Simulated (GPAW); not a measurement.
# TiCuSn (P6_3mc) in GPAW: reference runs

Reference runs on TiCuSn: the cell as given.

Program: GPAW 26.7.0. These are calculated values, not measurements. Logs are shortened: lines on timing, memory, paths and dates and some standing lists are left out, and cuts for length are marked. The log counts tension as positive stress, the text compression.

### Step 1. The structure

It takes space group P6_3mc (No. 186, hexagonal). Conventional cell: a = 4.389 Å, b = 4.389 Å, c = 6.006 Å, α = 90.00°, β = 90.00°, γ = 120.00°. Sn (site symmetry 3m) is surrounded by 4 Cu at 2.54 to 2.79 Å. Around Cu (site symmetry 3m) lie 4 Sn at 2.54 to 2.79 Å and 3 Ti at 2.85 Å. Ti (site symmetry 3m) is surrounded by 6 Cu at 2.85 to 3.05 Å and 6 Sn at 2.93 to 2.96 Å and 2 Ti at 3.00 Å.

The cell comes from a database or a generator and needn't be the stable form of this composition.

### Step 2. Single point, PBEsol

Input file run.py:

```python
from ase import Atoms
from ase.dft.bandgap import bandgap
from ase.io import write
from ase.units import GPa
from gpaw import GPAW, PW, setup_paths

setup_paths.insert(0, '.')

atoms = Atoms(['Sn', 'Sn', 'Cu', 'Cu', 'Ti', 'Ti'],
              cell=[[4.3890274436, 0.0, 0.0],
                    [-2.1945137218, 3.8010092641, 0.0],
                    [0.0, 0.0, 6.00583146]],
              scaled_positions=[[0.3333333333, 0.6666666667, 0.24354816],
                                [0.6666666667, 0.3333333333, 0.74354816],
                                [0.3333333333, 0.6666666667, 0.77982866],
                                [0.6666666667, 0.3333333333, 0.27982866],
                                [0.0, 0.0, 0.99862318],
                                [0.0, 0.0, 0.49862318]],
              pbc=True)

calc = GPAW(mode=PW(600),
            xc='PBEsol',
            kpts={'size': (7, 7, 5), 'gamma': True},
            occupations={'name': 'fermi-dirac', 'width': 0.05},
            nbands=63,
            convergence={'density': 1e-05, 'energy': 1e-05},
            maxiter=150,
            txt='gpaw.txt')
atoms.calc = calc
energy = atoms.get_potential_energy()
forces = atoms.get_forces()
stress = atoms.get_stress()
calc.write('gs.gpw')
write('result.traj', atoms)
print(f'Energy: {energy:.6f} eV')
print('Forces (eV/A):')
print(forces.round(4))
print('Stress (GPa):', (stress / GPa).round(3))
print('Fermi level:', round(calc.get_fermi_level(), 4), 'eV')
print(f'Gap: {bandgap(calc)[0]:.4f} eV, direct: {bandgap(calc, direct=True)[0]:.4f} eV')
```

Potentials or basis: PAW data sets generated in the run's folder for this functional, pw.

The run is started by

```sh
gpaw-setup -f PBEsol Cu Sn Ti
OMP_NUM_THREADS=1 python run.py
```

gpaw.txt:

```text
__  _  _
 | _ |_)|_||  |
 |__||  | ||/\| - 26.7.0

Input parameters:
  mode=PW(ecut=600.0),
  convergence={'density': 1e-05, 'energy': 1e-05},
  kpts=MonkhorstPack(size=(7, 7, 5), gamma=True),
  maxiter=150,
  nbands=63,
  occupations=Occupations(name='fermi-dirac', width=0.05),
  xc=XC(name='PBEsol')

Diagonalizing LCAO Hamiltonian
Converting LCAO to pw mode

       TiCu
             Sn

       TiSn  Cu

Atoms  # Å, Bohr magnetons
|   | symbol |         x |        y |        z |    initial magnetic moments |
|---|--------|-----------|----------|----------|-----------------------------|
| 0 |     Sn | -0.000000 | 2.534006 | 1.462709 | ( 0.0000,  0.0000,  0.0000) |
| 1 |     Sn |  2.194514 | 1.267003 | 4.465625 | ( 0.0000,  0.0000,  0.0000) |
| 2 |     Cu | -0.000000 | 2.534006 | 4.683519 | ( 0.0000,  0.0000,  0.0000) |
| 3 |     Cu |  2.194514 | 1.267003 | 1.680604 | ( 0.0000,  0.0000,  0.0000) |
| 4 |     Ti |  0.000000 | 0.000000 | 5.997563 | ( 0.0000,  0.0000,  0.0000) |
| 5 |     Ti |  0.000000 | 0.000000 | 2.994647 | ( 0.0000,  0.0000,  0.0000) |

Unit cell  # Å
| periodic |         x |        y |        z |  lengths |     angles |
|----------|-----------|----------|----------|----------|------------|
|      yes |  4.389027 | 0.000000 | 0.000000 | 4.389027 |  90.000000 |
|      yes | -2.194514 | 3.801009 | 0.000000 | 4.389027 |  90.000000 |
|      yes |  0.000000 | 0.000000 | 6.005831 | 6.005831 | 120.000000 |

Number of symmetries: 6
Symmetry operations  # r_c * U_cc + t_c -> r_c
|   | kind |            matrix            |
|---|------|------------------------------|
| 0 |  σ   |  1, 1, 0,  0,-1, 0,  0, 0, 1 |
| 1 |  E   |  1, 0, 0,  0, 1, 0,  0, 0, 1 |
| 2 |  C3  |  0, 1, 0, -1,-1, 0,  0, 0, 1 |
| 3 |  σ   |  0,-1, 0, -1, 0, 0,  0, 0, 1 |
| 4 |  σ   | -1, 0, 0,  1, 1, 0,  0, 0, 1 |
| 5 |  C3  | -1,-1, 0,  1, 0, 0,  0, 0, 1 |

BZ-sampling:
  Number of BZ points: 245
  Number of IBZ points: 32

  Monkhorst-Pack size: [7, 7, 5]
  Monkhorst-Pack shift: [0, 0, 0]

K-points  # in reciprocal-cell coordinates
|     |                                coordinates |     weight |
|-----|--------------------------------------------|------------|
|   0 | (  0.00000000,   0.00000000,   0.00000000) | 0.00408163 |
|   1 | (  0.00000000,   0.00000000,   0.20000000) | 0.00816327 |
|   2 | (  0.00000000,   0.00000000,   0.40000000) | 0.00816327 |
|   3 | (  0.14285714,   0.00000000,  -0.40000000) | 0.02448980 |
|   4 | (  0.14285714,   0.00000000,  -0.20000000) | 0.02448980 |
|   5 | (  0.14285714,   0.00000000,   0.00000000) | 0.02448980 |
|   6 | (  0.14285714,   0.00000000,   0.20000000) | 0.02448980 |
|   7 | (  0.14285714,   0.00000000,   0.40000000) | 0.02448980 |
|   8 | (  0.28571429,  -0.14285714,   0.00000000) | 0.02448980 |
|   9 | (  0.28571429,  -0.14285714,   0.20000000) | 0.04897959 |
| ... |                                            |            |
|  31 | (  0.42857143,   0.42857143,   0.40000000) | 0.04897959 |

Plane wave coefficients: 3366
Cutoff: 600.0 eV

Spin-components: 1 (collinear spins)
Bands:           63
Projectors:      36
Spin-degeneracy: 2
Datatype:        complex128

Parallelization:
  kpt:    1
  domain: 1
  band:   1

Density:
  Valence electrons: 74.0
  Components: 1
  Grid points: [25 25 35]
  Charge: 0.0  # |e|

Potential:
  Grid points: [25 25 35]

species:
  Sn:
    name:    Tin
    Z:       50.0
    valence: 14
    core:    36
    charge:  0.0  # [|e|]
    compensation charges:
      type: gauss
      rc: 0.38  # [Å]
      lmax: 2
    cutoffs:
      filter: 2.23  # [Å]
      core: 2.35  # [Å]
    projectors
    | kind |    occ | energy [eV] | rcut [Å] |
    |------|--------|-------------|----------|
    |   5s |  2.000 |     -10.584 |    1.201 |
    |   5p |  2.000 |      -3.711 |    1.270 |
    |   4d | 10.000 |     -25.798 |    1.185 |
    |    s |        |      16.628 |    1.201 |
    |    p |        |      23.501 |    1.270 |
    |    d |        |       1.413 |    1.185 |

    Using partial waves for Sn as LCAO basis

  Cu:
    name:    Copper
    Z:       29.0
    valence: 11
    core:    18
    charge:  0.0  # [|e|]
    compensation charges:
      type: gauss
      rc: 0.33  # [Å]
      lmax: 2
    cutoffs:
      filter: 2.06  # [Å]
      core: 2.43  # [Å]
    projectors
    | kind |    occ | energy [eV] | rcut [Å] |
    |------|--------|-------------|----------|
    |   4s |  1.000 |      -4.607 |    1.164 |
    |   4p |  0.000 |      -0.637 |    1.164 |
    |   3d | 10.000 |      -5.060 |    1.058 |
    |    s |        |      22.604 |    1.164 |
    |    p |        |      26.574 |    1.164 |
    |    d |        |      22.151 |    1.058 |

    Using partial waves for Cu as LCAO basis

  Ti:
    name:    Titanium
    Z:       22.0
    valence: 12
    core:    10
    charge:  0.0  # [|e|]
    compensation charges:
      type: gauss
      rc: 0.38  # [Å]
      lmax: 2
    cutoffs:
      filter: 2.23  # [Å]
      core: 1.02  # [Å]
    projectors
    | kind |    occ | energy [eV] | rcut [Å] |
    |------|--------|-------------|----------|
    |   3s |  2.000 |     -62.441 |    1.270 |
    |   4s |  2.000 |      -4.477 |    1.270 |
    |   3p |  6.000 |     -38.776 |    1.058 |
    |   4p |  0.000 |      -1.449 |    1.058 |
    |   3d |  2.000 |      -4.275 |    1.058 |
    |    d |        |      22.937 |    1.058 |

    Using partial waves for Ti as LCAO basis

Reference energy: -472236.262967  # eV

eigensolver:
  PPCG
  Converge bands: occupied
  niter=2

density mixing:
  MSR1-Mixer
  Pratt-step length: 0.05
  Maximum mixing coefficient: 0.75
  Old densities: 10
  SVD Regularization: 0.005
  Good broyden scale: 1.0
  Trust region scale: 1.0
  Backstep threshold: 4.0
  History deletion threshold: 6.0
  Fourier metric: weight=20.0, sigma=0.015

occupation numbers:
  Fermi-Dirac:
    width: 0.0500  # eV

poisson solver:
  ecut: 4800.0  # eV

xc functional:
  name: PBEsol with 2 nearest neighbor stencil

convergence criteria:
[... 6 lines left out ...]
|iter     | |      energy | eigst |  dens |
|---------|-|-------------|-------|-------|
|iter:   1| |  -39.473759 | +0.40 |       |
|iter:   2| |  -34.994440 | -1.25 | -0.96 |
|iter:   3| |  -34.109391 | -2.07 | -1.25 |
|iter:   4| |  -33.580947 | -1.81 | -1.39 |
|iter:   5| |  -33.496853 | -2.78 | -1.76 |
|iter:   6| |  -33.457982 | -2.65 | -1.95 |
|iter:   7| |  -33.460214 | -3.46 | -2.37 |
|iter:   8| |  -33.464872 | -4.02 | -2.55 |
|iter:   9| |  -33.458638 | -4.00 | -2.41 |
|iter:  10| |  -33.457830 | -4.90 | -3.01 |
|iter:  11| |  -33.457752 | -5.80 | -3.37 |
|iter:  12| |  -33.457711c| -5.78 | -3.52 |
|iter:  13| |  -33.457712c| -6.63 | -4.12 |
|iter:  14| |  -33.457713c| -7.81c| -4.60 |
|iter:  15| |  -33.457713c| -8.00c| -4.78 |
|iter:  16| |  -33.457713c| -8.28c| -5.67c|

Converged in 16 steps
Energy contributions relative to reference atoms: (reference = -472236.262967)

Energy contributions:
  Kinetic:         -10.516895
  Coulomb:           8.265573
  Zero:              0.004155
  External:          0.000000
  Xc:              -31.197519
  Entropy:          -0.026056
  Spinorbit:         0.000000
  ----------------------------
  Free energy:     -33.470742
  Extrapolated:    -33.457713

dipole moment: (-13.963783, -24.185983, 19.085876)  # |e|*Ang

Fermi level: 9.281
Eigenvalues  # (at kpt = [0.000, 0.000, 0.000])
| band index |      eig [eV] | occ [0-2] |
|------------|---------------|-----------|
|          0 |       -47.799 |     2.000 |
|        ... |               |           |
|         28 |         5.864 |     2.000 |
|         29 |         5.864 |     2.000 |
|         30 |         6.368 |     2.000 |
|         31 |         7.168 |     2.000 |
|         32 |         7.168 |     2.000 |
|         33 |         8.410 |     2.000 |
[... 8 lines left out ...]
|         42 |        11.263 |     0.000 |
|         43 |        11.973 |     0.000 |
|        ... |               |           |
|         62 |        25.883 |     0.000 |

No gap
No difference between direct/indirect transitions

Forces  # eV/Ang
|        x |        y |        z |
|----------|----------|----------|
|  0.00000 |  0.00000 | -0.03004 |  # Sn   0
| -0.00000 | -0.00000 | -0.02995 |  # Sn   1
| -0.00000 |  0.00000 |  0.03783 |  # Cu   2
| -0.00000 |  0.00000 |  0.03781 |  # Cu   3
| -0.00000 | -0.00000 | -0.00786 |  # Ti   4
|  0.00000 |  0.00000 | -0.00784 |  # Ti   5

Stress tensor  # eV/Ang^3
|         x |         y |         z |
|-----------|-----------|-----------|
|  0.017246 |  0.000000 | -0.000000 |
|  0.000000 |  0.017246 | -0.000000 |
| -0.000000 | -0.000000 |  0.015822 |

# Writing to gs.gpw (mode='')
```

stdout:

```text
Energy: -33.457713 eV
Forces (eV/A):
[[ 0.      0.     -0.03  ]
 [-0.     -0.     -0.0299]
 [-0.      0.      0.0378]
 [-0.      0.      0.0378]
 [-0.     -0.     -0.0079]
 [ 0.      0.     -0.0078]]
Stress (GPa): [ 2.763  2.763  2.535 -0.    -0.     0.   ]
Fermi level: 9.2811 eV
Gap: 0.0000 eV, direct: 0.0000 eV
```

Run time: 80 s. Hardware: 1 thread of AMD EPYC 9R45 (Zen 5), shared host; peak memory 0.32 GiB.

Results:

| Item | Value |
| --- | --- |
| Free energy | -33.4707 eV |
| Pressure | -2.7 GPa |
| Largest force | 0.038 eV/Å |
| Band gap on the k mesh | none (metal or under the smearing width) |

Forces in eV/Å, atoms in the order of the input:
```
Sn   0.000  0.000 -0.030
Sn   0.000  0.000 -0.030
Cu   0.000  0.000  0.038
Cu   0.000  0.000  0.038
Ti   0.000  0.000 -0.008
Ti   0.000  0.000 -0.008
```

Caveat: with these Cu and Au data sets, volumes or pressures lay over 1.5 % or 2 GPa off other programs in two to four cells of ten.
